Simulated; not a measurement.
# CO on a TiAl(101) slab cut from the P4/mmm phase: a line through a two-coordinate scan, part 4 of 4

How does the energy of CO on a TiAl(101) slab cut from the P4/mmm phase (12 atoms of substrate and one adsorbate in a 2 × 1 cell) vary with position of C13 along the second surface vector, from above Al11, at position of C13 along the first surface vector, from above Al11 = 0.333?

DFT PBE, scalar-relativistic, plane waves, PAW. Earlier steps stand in the parts before.

**6. Point (2/6, 3/6) of the map's two axes**

input.yaml reads:

```yaml
crystal:
  lattice:
    - [5.6441828185, 0.0, 0.0]
    - [0.0, 4.9582470464, 0.0]
    - [0.0, 0.0, 21.3373158495]
  atoms:
    - { symbol: Ti, position: [0.0, 0.3239558521, 0.1874650039] }
    - { symbol: Ti, position: [0.5, 0.3239558521, 0.1874650039] }
    - { symbol: Al, position: [0.25, 0.8239558521, 0.1874650039] }
    - { symbol: Al, position: [0.75, 0.8239558521, 0.1874650039] }
    - { symbol: Ti, position: [0.0, 0.6377058009, 0.2955249637] }
    - { symbol: Ti, position: [0.5, 0.6377058009, 0.2955249637] }
    - { symbol: Al, position: [0.25, 0.140217807, 0.2945495963] }
    - { symbol: Al, position: [0.75, 0.140217807, 0.2945495963] }
    - { symbol: Ti, position: [0.0, 0.9595688062, 0.3998010289] }
    - { symbol: Ti, position: [0.5, 0.9595688062, 0.3998010289] }
    - { symbol: Al, position: [0.25, 0.4566105095, 0.407141925] }
    - { symbol: Al, position: [0.75, 0.4566105095, 0.407141925] }
    - { symbol: C, position: [0.4166666667, 0.9566105095, 0.4946518786] }
    - { symbol: O, position: [0.4166666667, 0.9566105095, 0.5485480672] }
basis:
  ecutwfc: 420
kpoints:
  mp_grid: { grid: [5, 6, 1] }
hamiltonian:
  xc: pbe
scf:
  occupations: { method: gaussian, width: 0.1 }
output:
  forces: true
  eigenvalues: true
relax:
  adjacent_minimum: "off"
  f_tol: 0.025
  max_steps: 16
  constraints:
    - { sites: [0, 1, 2, 3, 4, 5, 6, 7, 8, 9, 10, 11] }
    - { sites: [12, 13], fix: xy }
efield:
  axis: 3
  dipole_correction: true
  ramp_width: 0.04
```

The run is started by

```bash
$ dft run input.yaml --threads 4 --pin off --max-ram 12288MiB --backend cpu --events-out ev --progress --plain --runs-dir out
```

The program printed:

```text
[... 67 lines left out ...]
SCF 4 converged in 4 iterations: F = -19040.029250 eV  dr2 = 1.86e-8
relax step   4: F+E_penalty+E_count = -19040.02925012 eV  Δ(F+E_penalty+E_count) = -1.670e-6 eV  max|allowed force component| = 2.299e-3 eV/Å  Δτ_max = 0.0000 Å  (4 SCF iters, accepted)
SCF converged after 4 iterations
Free energy (F): -19040.029250 eV
Harris-Foulkes:  -19040.029250 eV  (|F-HF|=8.71e-8)
Internal energy: -19039.956558 eV  (E = F + TS)
E sigma→0 (E₀):  -19039.992904 eV
Entropy (-TS):   -0.072692 eV (-5.192 meV/atom)
Fermi energy:    0.745714 eV
Dipole field:    D = -0.055690 V/Å  (p = -0.183774 e·Å, saw-weighted, corrected)
Work function:   Φ+ = 5.3908 eV   Φ− = 4.2025 eV
Levels:          The Fermi level and band energies are counted from a zero that moves with the ramp; work functions are not
--- Per-component energies (eV) ---
  E_band       = -1994.306302
  E_kinetic    = 2022.732683
  E_local      = -52453.988306  (includes V_loc(G=0)·N_el)
  E_nonlocal   = 193.450693
  E_hartree    = 25195.038298
  E_xc         = -936.769739
  E_vxc        = -1047.635224  (∫ρ·V_xc dr)
  E_paw        = -9349.589795  (= ΣΔE_a)
  E_vpaw       = -1093.023340  (= ΣTr[D̂ρ^β])
  E_aug_tail   = 0.003192  (compensation charges beyond the density's cutoff)
  E_efield     = 0.005117  (sawtooth field / dipole correction)
  E_vefield    = -5.942391  (∫n·V_field dr)
  E_ewald      = 16289.161298
  E_smearing   = -0.072692  (= −TS)
  E_closure    = 0.000000  (closes the sum)
  Σ components = -19040.029250   (vs F -19040.029250, Δ=0.00e0)
--- Forces (eV/Å), atoms counted from 1 ---
  atom   1  Ti     0.02051854    -0.03555800     0.23124239
  atom   2  Ti    -0.00357154    -0.00982106     0.33828512
  atom   3  Al    -0.02050757     0.01172694    -0.31441965
  atom   4  Al     0.02353650     0.00619271    -0.29837629
  atom   5  Ti    -0.01695984     0.08969395     0.06598501
  atom   6  Ti    -0.06420617    -0.42520905    -0.15119153
  atom   7  Al    -0.06062411     0.08197425    -0.03676262
  atom   8  Al     0.10253616     0.09951038    -0.08978662
  atom   9  Ti     0.15492697     0.11141058     0.33200565
  atom  10  Ti    -0.30897942     0.16799406    -0.01699054
  atom  11  Al     0.02783783    -0.00511294    -0.13664898
  atom  12  Al     0.00031622    -0.03418198     0.07943645
  atom  13  C      0.56839679    -0.10383332    -0.00229904
  atom  14  O     -0.42321420     0.04520435    -0.00051722
  max |Σ_I F_I| component: 3.79e-5 eV/Å
--- Band table (eV; the first three rows and the last of 16) ---
  k-point 0: bands = ["-56.1410", "-56.0840", "-56.0793", "-55.7532", "-55.6906", "-55.6233", "-32.5862", "-32.5295", "-32.5189", "-32.4795", "-32.4267", "-32.3739", "-32.3575", "-32.3322", "-32.1779", "-32.1619", "-32.0974", "-32.0740", "-32.0227", "-31.9999", "-31.8795", "-31.7821", "-31.7630", "-31.7126", "-22.5306", "-8.2044", "-7.6444", "-6.2322", "-5.4296", "-5.4002", "-4.9549", "-4.3807", "-3.5166", "-3.1744", "-2.5692", "-1.8636", "-1.5182", "-1.4208", "-1.3916", "-1.3563", "-1.1093", "-0.8478", "-0.7971", "-0.6954", "-0.3401", "-0.0325", "0.1463", "0.1877", "0.4153", "0.5249", "0.6992", "0.8218", "0.9453", "1.6894", "1.7766", "1.9801", "2.2282", "2.3998", "2.5473", "2.6124", "2.6790", "2.8142", "2.8429", "2.8985"]
[... 3 lines left out ...]
--- Relaxed structure (4 steps of the walk, 4 accepted, 0 SCFs on fresh bases) ---
  F+E_penalty+E_count = -19040.02925012 eV   max|allowed force component| = 2.299e-3 eV/Å
  atoms:
    - { symbol: Ti, position: [0.0, 0.32395585210000005, 0.18746500390000004] }
    - { symbol: Ti, position: [0.5, 0.32395585210000005, 0.18746500390000004] }
    - { symbol: Al, position: [0.25, 0.8239558521000001, 0.18746500390000004] }
    - { symbol: Al, position: [0.7500000000000001, 0.8239558521000001, 0.18746500390000004] }
    - { symbol: Ti, position: [0.0, 0.6377058009000002, 0.29552496370000003] }
    - { symbol: Ti, position: [0.5, 0.6377058009000002, 0.29552496370000003] }
    - { symbol: Al, position: [0.25, 0.14021780700000006, 0.29454959630000005] }
    - { symbol: Al, position: [0.7500000000000001, 0.14021780700000006, 0.29454959630000005] }
    - { symbol: Ti, position: [0.0, 0.9595688062000002, 0.39980102890000013] }
    - { symbol: Ti, position: [0.5, 0.9595688062000002, 0.39980102890000013] }
    - { symbol: Al, position: [0.25, 0.4566105095000001, 0.4071419250000001] }
    - { symbol: Al, position: [0.7500000000000001, 0.4566105095000001, 0.4071419250000001] }
    - { symbol: C, position: [0.4166666667, 0.9566105095000003, 0.49426890557611153] }
    - { symbol: O, position: [0.4166666667, 0.9566105095000003, 0.5486966663164997] }
```

Run time: 58 s. Hardware: 4 threads of Arm Neoverse V1, shared host; peak memory 1.4 GiB.

Over 4 steps the energy fell by 0.006 eV, and no atom moved more than 0.01 Å.

Read from this run: work function 5.39 eV (top face), 4.20 eV (bottom face); dipole along +c -0.184 e·Å per cell.

**7. The run at (2/6, 4/6) of the map's two axes**

input.yaml: that of step 6 with these lines changed.

```diff
@@ -18,4 +18,4 @@
     - { symbol: Al, position: [0.75, 0.4566105095, 0.407141925] }
-    - { symbol: C, position: [0.4166666667, 0.9566105095, 0.4946518786] }
-    - { symbol: O, position: [0.4166666667, 0.9566105095, 0.5485480672] }
+    - { symbol: C, position: [0.4166666667, 1.1232771761, 0.502577874] }
+    - { symbol: O, position: [0.4166666667, 1.1232771761, 0.5564740626] }
 basis:
```

The run is started by

```bash
$ dft run input.yaml --threads 4 --pin off --max-ram 12288MiB --backend cpu --events-out ev --progress --plain --runs-dir out
```

The program printed:

```text
[... 95 lines left out ...]
SCF 7 converged in 3 iterations: F = -19039.755667 eV  dr2 = 6.00e-8
relax step   7: F+E_penalty+E_count = -19039.75566717 eV  Δ(F+E_penalty+E_count) = -2.042e-6 eV  max|allowed force component| = 1.882e-3 eV/Å  Δτ_max = 0.0000 Å  (3 SCF iters, accepted)
SCF converged after 3 iterations
Free energy (F): -19039.755667 eV
Harris-Foulkes:  -19039.755667 eV  (|F-HF|=3.85e-7)
Internal energy: -19039.684999 eV  (E = F + TS)
E sigma→0 (E₀):  -19039.720333 eV
Entropy (-TS):   -0.070668 eV (-5.048 meV/atom)
Fermi energy:    0.733885 eV
Dipole field:    D = -0.056768 V/Å  (p = -0.187331 e·Å, saw-weighted, corrected)
Work function:   Φ+ = 5.4200 eV   Φ− = 4.2086 eV
Levels:          The Fermi level and band energies are counted from a zero that moves with the ramp; work functions are not
--- Per-component energies (eV) ---
  E_band       = -1996.887872
  E_kinetic    = 2024.097587
  E_local      = -52926.702460  (includes V_loc(G=0)·N_el)
  E_nonlocal   = 193.478502
  E_hartree    = 25430.134996
  E_xc         = -937.144163
  E_vxc        = -1048.162412  (∫ρ·V_xc dr)
  E_paw        = -9349.734144  (= ΣΔE_a)
  E_vpaw       = -1093.263738  (= ΣTr[D̂ρ^β])
  E_aug_tail   = 0.003184  (compensation charges beyond the density's cutoff)
  E_efield     = 0.005317  (sawtooth field / dipole correction)
  E_vefield    = -6.629629  (∫n·V_field dr)
  E_ewald      = 16526.176181
  E_smearing   = -0.070668  (= −TS)
  E_closure    = 0.000000  (closes the sum)
  Σ components = -19039.755667   (vs F -19039.755667, Δ=0.00e0)
--- Forces (eV/Å), atoms counted from 1 ---
  atom   1  Ti     0.02157859     0.02444119     0.26919496
  atom   2  Ti    -0.00478155    -0.03297682     0.32184477
  atom   3  Al    -0.01256186     0.00769669    -0.31589033
  atom   4  Al     0.00612153    -0.01307099    -0.29674127
  atom   5  Ti     0.00677956     0.03145724    -0.05591141
  atom   6  Ti    -0.10965107    -0.22880632    -0.10040820
  atom   7  Al    -0.09038263     0.04047765    -0.00076902
  atom   8  Al     0.10840593     0.02309410    -0.03349921
  atom   9  Ti     0.24753371    -0.05716780     0.13531484
  atom  10  Ti    -0.15503994     0.33706691     0.19374723
  atom  11  Al    -0.06296783     0.33694914    -0.15057939
  atom  12  Al     0.02887416     0.04093972     0.03486189
  atom  13  C      0.34711262    -1.15400630     0.00070717
  atom  14  O     -0.33096438     0.64385455    -0.00188191
  max |Σ_I F_I| component: 5.69e-5 eV/Å
--- Band table (eV; the first three rows and the last of 16) ---
  k-point 0: bands = ["-56.1593", "-56.1030", "-56.0490", "-55.8021", "-55.7112", "-55.6926", "-32.6041", "-32.5498", "-32.4939", "-32.4653", "-32.4344", "-32.3862", "-32.3606", "-32.3445", "-32.2082", "-32.2015", "-32.1474", "-32.1256", "-32.1037", "-32.0370", "-31.8847", "-31.8402", "-31.8114", "-31.7340", "-22.3960", "-8.4838", "-7.6438", "-6.3749", "-5.4788", "-5.3967", "-5.1529", "-4.2398", "-3.5396", "-3.1871", "-2.5945", "-1.8961", "-1.5743", "-1.4563", "-1.4223", "-1.3618", "-1.1369", "-0.8620", "-0.8261", "-0.7731", "-0.4288", "-0.0713", "0.1368", "0.1944", "0.4627", "0.6055", "0.6385", "0.9085", "0.9441", "1.6398", "1.7983", "1.9587", "2.2697", "2.3668", "2.4578", "2.5629", "2.6115", "2.7938", "2.8271", "2.8320"]
[... 3 lines left out ...]
--- Relaxed structure (7 steps of the walk, 7 accepted, 0 SCFs on fresh bases) ---
  F+E_penalty+E_count = -19039.75566717 eV   max|allowed force component| = 1.882e-3 eV/Å
  atoms:
    - { symbol: Ti, position: [0.0, 0.32395585210000005, 0.18746500390000004] }
    - { symbol: Ti, position: [0.5, 0.32395585210000005, 0.18746500390000004] }
    - { symbol: Al, position: [0.25, 0.8239558521000001, 0.18746500390000004] }
    - { symbol: Al, position: [0.7500000000000001, 0.8239558521000001, 0.18746500390000004] }
    - { symbol: Ti, position: [0.0, 0.6377058009000002, 0.29552496370000003] }
    - { symbol: Ti, position: [0.5, 0.6377058009000002, 0.29552496370000003] }
    - { symbol: Al, position: [0.25, 0.14021780700000006, 0.29454959630000005] }
    - { symbol: Al, position: [0.7500000000000001, 0.14021780700000006, 0.29454959630000005] }
    - { symbol: Ti, position: [0.0, 0.9595688062000002, 0.39980102890000013] }
    - { symbol: Ti, position: [0.5, 0.9595688062000002, 0.39980102890000013] }
    - { symbol: Al, position: [0.25, 0.4566105095000001, 0.4071419250000001] }
    - { symbol: Al, position: [0.7500000000000001, 0.4566105095000001, 0.4071419250000001] }
    - { symbol: C, position: [0.4166666667, 1.1232771761000002, 0.4863882018582041] }
    - { symbol: O, position: [0.4166666667, 1.1232771761000002, 0.5412363801894462] }
```

It took 1.9 min on 4 threads of Arm Neoverse V1, shared host; peak memory 1.4 GiB.

The relaxation lowered the energy by 0.305 eV over 7 steps; the largest move was 0.35 Å.

This gives work function 5.42 eV (top face), 4.21 eV (bottom face); dipole along +c -0.187 e·Å per cell.

**8. Grid point (2/6, 5/6) of the map's two axes**

input.yaml: that of step 7 with these lines changed.

```diff
@@ -18,4 +18,4 @@
     - { symbol: Al, position: [0.75, 0.4566105095, 0.407141925] }
-    - { symbol: C, position: [0.4166666667, 1.1232771761, 0.502577874] }
-    - { symbol: O, position: [0.4166666667, 1.1232771761, 0.5564740626] }
+    - { symbol: C, position: [0.4166666667, 1.2899438428, 0.4800820735] }
+    - { symbol: O, position: [0.4166666667, 1.2899438428, 0.5339782621] }
 basis:
```

The run is started by

```bash
$ dft run input.yaml --threads 4 --pin off --max-ram 12288MiB --backend cpu --events-out ev --progress --plain --runs-dir out
```

The program printed:

```text
[... 73 lines left out ...]
SCF 5 converged in 3 iterations: F = -19039.095254 eV  dr2 = 3.59e-8
relax step   5: F+E_penalty+E_count = -19039.09525435 eV  Δ(F+E_penalty+E_count) = -6.983e-7 eV  max|allowed force component| = 1.495e-2 eV/Å  Δτ_max = 0.0000 Å  (3 SCF iters, accepted)
SCF converged after 3 iterations
Free energy (F): -19039.095254 eV
Harris-Foulkes:  -19039.095254 eV  (|F-HF|=3.27e-8)
Internal energy: -19039.025538 eV  (E = F + TS)
E sigma→0 (E₀):  -19039.060396 eV
Entropy (-TS):   -0.069716 eV (-4.980 meV/atom)
Fermi energy:    0.824415 eV
Dipole field:    D = -0.048398 V/Å  (p = -0.159710 e·Å, saw-weighted, corrected)
Work function:   Φ+ = 5.2480 eV   Φ− = 4.2153 eV
Levels:          The Fermi level and band energies are counted from a zero that moves with the ramp; work functions are not
--- Per-component energies (eV) ---
  E_band       = -1992.384112
  E_kinetic    = 2025.710217
  E_local      = -53225.831576  (includes V_loc(G=0)·N_el)
  E_nonlocal   = 194.091807
  E_hartree    = 25580.264314
  E_xc         = -937.440020
  E_vxc        = -1048.551725  (∫ρ·V_xc dr)
  E_paw        = -9350.118049  (= ΣΔE_a)
  E_vpaw       = -1093.762074  (= ΣTr[D̂ρ^β])
  E_aug_tail   = 0.003177  (compensation charges beyond the density's cutoff)
  E_efield     = 0.003865  (sawtooth field / dipole correction)
  E_vefield    = -4.552010  (∫n·V_field dr)
  E_ewald      = 16674.290729
  E_smearing   = -0.069716  (= −TS)
  E_closure    = -0.000000  (closes the sum)
  Σ components = -19039.095254   (vs F -19039.095254, Δ=0.00e0)
--- Forces (eV/Å), atoms counted from 1 ---
  atom   1  Ti     0.00789057     0.07738481     0.33648311
  atom   2  Ti    -0.00174775    -0.01973130     0.31766982
  atom   3  Al     0.01910194     0.00776475    -0.34379374
  atom   4  Al    -0.01718878     0.01249843    -0.33017925
  atom   5  Ti     0.04815177    -0.00359591     0.05244473
  atom   6  Ti    -0.04118653    -0.03426392     0.25460611
  atom   7  Al    -0.03957540    -0.08108563     0.03769390
  atom   8  Al     0.06413299    -0.08494024     0.01790786
  atom   9  Ti    -0.08166840    -0.33281304    -0.18746342
  atom  10  Ti    -0.09745655     0.48651621     0.73575635
  atom  11  Al    -0.55884782     0.85476693    -0.89790153
  atom  12  Al     0.06857451     0.15606238     0.02596146
  atom  13  C      0.54271289    -0.99996817    -0.00422632
  atom  14  O      0.08711699    -0.03859518    -0.01494569
  max |Σ_I F_I| component: 1.34e-5 eV/Å
--- Band table (eV; the first three rows and the last of 16) ---
  k-point 0: bands = ["-56.0766", "-56.0175", "-55.9371", "-55.8414", "-55.6775", "-55.6151", "-32.5231", "-32.4626", "-32.4032", "-32.3775", "-32.3344", "-32.3059", "-32.3026", "-32.2665", "-32.2323", "-32.1722", "-32.1188", "-32.0879", "-32.0312", "-31.9466", "-31.8377", "-31.8226", "-31.7648", "-31.6554", "-22.2857", "-9.2642", "-7.5580", "-6.5480", "-5.6233", "-5.4922", "-5.2965", "-3.9703", "-3.4507", "-3.0619", "-2.5184", "-1.7899", "-1.5116", "-1.3793", "-1.3636", "-1.2227", "-1.0144", "-0.8245", "-0.7769", "-0.7271", "-0.3880", "-0.0037", "0.1732", "0.3363", "0.4869", "0.5454", "0.8201", "0.9783", "1.4821", "1.6559", "1.7554", "2.0520", "2.1285", "2.3019", "2.4945", "2.5690", "2.6245", "2.7123", "2.9138", "2.9376"]
[... 3 lines left out ...]
--- Relaxed structure (5 steps of the walk, 5 accepted, 0 SCFs on fresh bases) ---
  F+E_penalty+E_count = -19039.09525435 eV   max|allowed force component| = 1.495e-2 eV/Å
  atoms:
    - { symbol: Ti, position: [0.0, 0.32395585210000005, 0.18746500390000004] }
    - { symbol: Ti, position: [0.5, 0.32395585210000005, 0.18746500390000004] }
    - { symbol: Al, position: [0.25, 0.8239558521000001, 0.18746500390000004] }
    - { symbol: Al, position: [0.7500000000000001, 0.8239558521000001, 0.18746500390000004] }
    - { symbol: Ti, position: [0.0, 0.6377058009000002, 0.29552496370000003] }
    - { symbol: Ti, position: [0.5, 0.6377058009000002, 0.29552496370000003] }
    - { symbol: Al, position: [0.25, 0.14021780700000006, 0.29454959630000005] }
    - { symbol: Al, position: [0.7500000000000001, 0.14021780700000006, 0.29454959630000005] }
    - { symbol: Ti, position: [0.0, 0.9595688062000002, 0.39980102890000013] }
    - { symbol: Ti, position: [0.5, 0.9595688062000002, 0.39980102890000013] }
    - { symbol: Al, position: [0.25, 0.4566105095000001, 0.4071419250000001] }
    - { symbol: Al, position: [0.7500000000000001, 0.4566105095000001, 0.4071419250000001] }
    - { symbol: C, position: [0.4166666667, 1.2899438428000003, 0.4801854161470967] }
    - { symbol: O, position: [0.4166666667, 1.2899438428000003, 0.5356758300056518] }
```

Run time: 71 s. Hardware: 4 threads of Arm Neoverse V1, shared host; peak memory 1.4 GiB.

The relaxation lowered the energy by 0.051 eV over 5 steps; the largest move was 0.04 Å.

This gives work function 5.25 eV (top face), 4.22 eV (bottom face); dipole along +c -0.160 e·Å per cell.

**9. Results**

What follows sums up all 4 parts.

```
position of C13 along the second surface vector, from above Al11  step  energy (eV)  slope (eV per unit fraction)  height above the surface (Å)  work function of the top face (eV)  dipole moment (e·Å)
                                                           0.000     3         1.29                          −0.5                          1.76                                5.07               −0.136
                                                           0.167     4         0.87                          −4.8                          1.62                                5.21               −0.158
                                                           0.333     5         0.19                          −2.5                          1.71                                5.34               −0.177
                                                           0.500     6         0.00                           0.3                          1.86                                5.39               −0.184
                                                           0.667     7         0.27                           2.5                          1.69                                5.42               −0.187
                                                           0.833     8         0.93                           5.1                          1.56                                5.25               −0.160
```

Energies count from the lowest point of the line. Slopes come from the forces (and the stress, where the cell changes), not from differences of energies.

What this shows: Along the line the energy is lowest at 0.500. Energies and slopes round the minimum, fitted together, put the minimum at 0.4842, with a curvature of about 18 eV per (unit fraction)². The highest point computed, at 0.000, lies 1.29 eV above the lowest. This is one cut through a surface in two coordinates; the map's lowest point lies off it. The final runs have no spin polarisation, so no magnetic state was tried and one may lie lower.
